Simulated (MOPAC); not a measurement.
Settings test, MOPAC on HCl

Simulated with MOPAC 23.2.5. This is a test of settings. The cell began as a database structure and was relaxed with r2SCAN+rVV10 in plane waves (unnamed code). All runs are without spin polarisation.

It is tetragonal, I4mm (No. 107); conventional cell a = 3.837 Å, c = 5.144 Å, 18.93 Å³ an atom. H has 1 Cl at 1.29 Å; Cl has 1 H at 1.29 Å.

The base run uses PM7 on a cluster of 72 atoms.

```
PM7 1SCF GRADIENTS AUX(PRECISION=6) THREADS=1
crystal as a cluster of 3x3x2 conventional cells

H 0.000000 1 0.000000 1 3.646260 1
Cl 0.000000 1 0.000000 1 4.933400 1
H 3.836042 1 0.000000 1 3.646260 1
Cl 3.836042 1 0.000000 1 4.933400 1
H 7.672085 1 0.000000 1 3.646260 1
Cl 7.672085 1 0.000000 1 4.933400 1
H 0.000000 1 3.838396 1 3.646260 1
Cl 0.000000 1 3.838396 1 4.933400 1
H 0.000000 1 0.000000 1 8.789941 1
Cl 0.000000 1 0.000000 1 10.077081 1
H 1.918021 1 1.919198 1 6.218100 1
Cl 1.918021 1 1.919198 1 7.505241 1
H 3.836042 1 3.838396 1 3.646260 1
Cl 3.836042 1 3.838396 1 4.933400 1
H 3.836042 1 0.000000 1 8.789941 1
Cl 3.836042 1 0.000000 1 10.077081 1
H 5.754064 1 1.919198 1 6.218100 1
Cl 5.754064 1 1.919198 1 7.505241 1
H 7.672085 1 3.838396 1 3.646260 1
Cl 7.672085 1 3.838396 1 4.933400 1
H 7.672085 1 0.000000 1 8.789941 1
Cl 7.672085 1 0.000000 1 10.077081 1
H 9.590106 1 1.919198 1 6.218100 1
[... 35 lines left out ...]
H 5.754064 1 5.757595 1 1.074419 1
Cl 5.754064 1 5.757595 1 2.361560 1
H 7.672085 1 7.676793 1 8.789941 1
Cl 7.672085 1 7.676793 1 10.077081 1
H 9.590106 1 9.595991 1 6.218100 1
Cl 9.590106 1 9.595991 1 7.505241 1
H 9.590106 1 5.757595 1 1.074419 1
Cl 9.590106 1 5.757595 1 2.361560 1
H 1.918021 1 9.595991 1 1.074419 1
Cl 1.918021 1 9.595991 1 2.361560 1
H 5.754064 1 9.595991 1 1.074419 1
Cl 5.754064 1 9.595991 1 2.361560 1
H 9.590106 1 9.595991 1 1.074419 1
Cl 9.590106 1 9.595991 1 2.361560 1
Tv 11.508127 1 0.000000 1 0.000000 1
Tv 0.000000 1 11.515189 1 0.000000 1
Tv 0.000000 1 0.000000 1 10.287362 1
```

Command: `mopac run.mop`. It took 4.6 s on 1 thread of Arm Neoverse V1, on a shared host, peak memory 0.046 GiB.

It converged with a gap of 13.35 eV. MOPAC's gap is a Hartree-Fock orbital gap, usually far wider than a measured one, and its energy is the heat of formation.

Each further run moved one setting: method (Hamiltonian); CUTOFP (reach of the lattice sums in Å); CHARGE (charge of the cell); cluster (size of the cluster in conventional cells). Changes are from the base run, which isn't itself converged in every setting; energies of another Hamiltonian, functional, basis or charge aren't compared.

| setting | how it ended | gap change (eV) | energy change (meV/atom) | time (s) |
| --- | --- | --- | --- | --- |
| method = MNDO | converged | 0.29 | – | 0.89 |
| method = PM6-ORG | converged | -0.50 | – | 4.6 |
| method = PM6-D3H4 | converged | -0.20 | – | 5.2 |
| CUTOFP = 10 | converged | 0.01 | -1.2 | 1.5 |
| CHARGE = 2 (poor on purpose) | refused | – | – | 0.04 |
| cluster = 1x1x1 (poor on purpose) | refused | – | – | 0.04 |

With CHARGE = 2 nothing was computed: the program refuses a charged unit cell. With cluster = 1x1x1 nothing was computed: the program stopped at its input check.

The end of the log, shortened, for CHARGE = 2:

```
 ** MOPAC: An open-source semiempirical molecular orbital program             **
                              PM7 CALCULATION RESULTS
 *  PM7        - The PM7 Hamiltonian to be used
 *                 CHARGE ON SYSTEM = +2
          INFINITE SYSTEMS MUST HAVE A ZERO CHARGE ON THE UNIT CELL
          Unit cell has a charge. Correct fault and re-submit
 *  Errors detected in keywords.  Job stopped here to avoid wasting time.
 *     Error and normal termination messages reported in this calculation     *
 * Unit cell has a charge. Correct fault and re-submit                        *
 * JOB ENDED NORMALLY                                                         *
 TOTAL JOB TIME:             0.00 SECONDS
 == MOPAC DONE ==
```
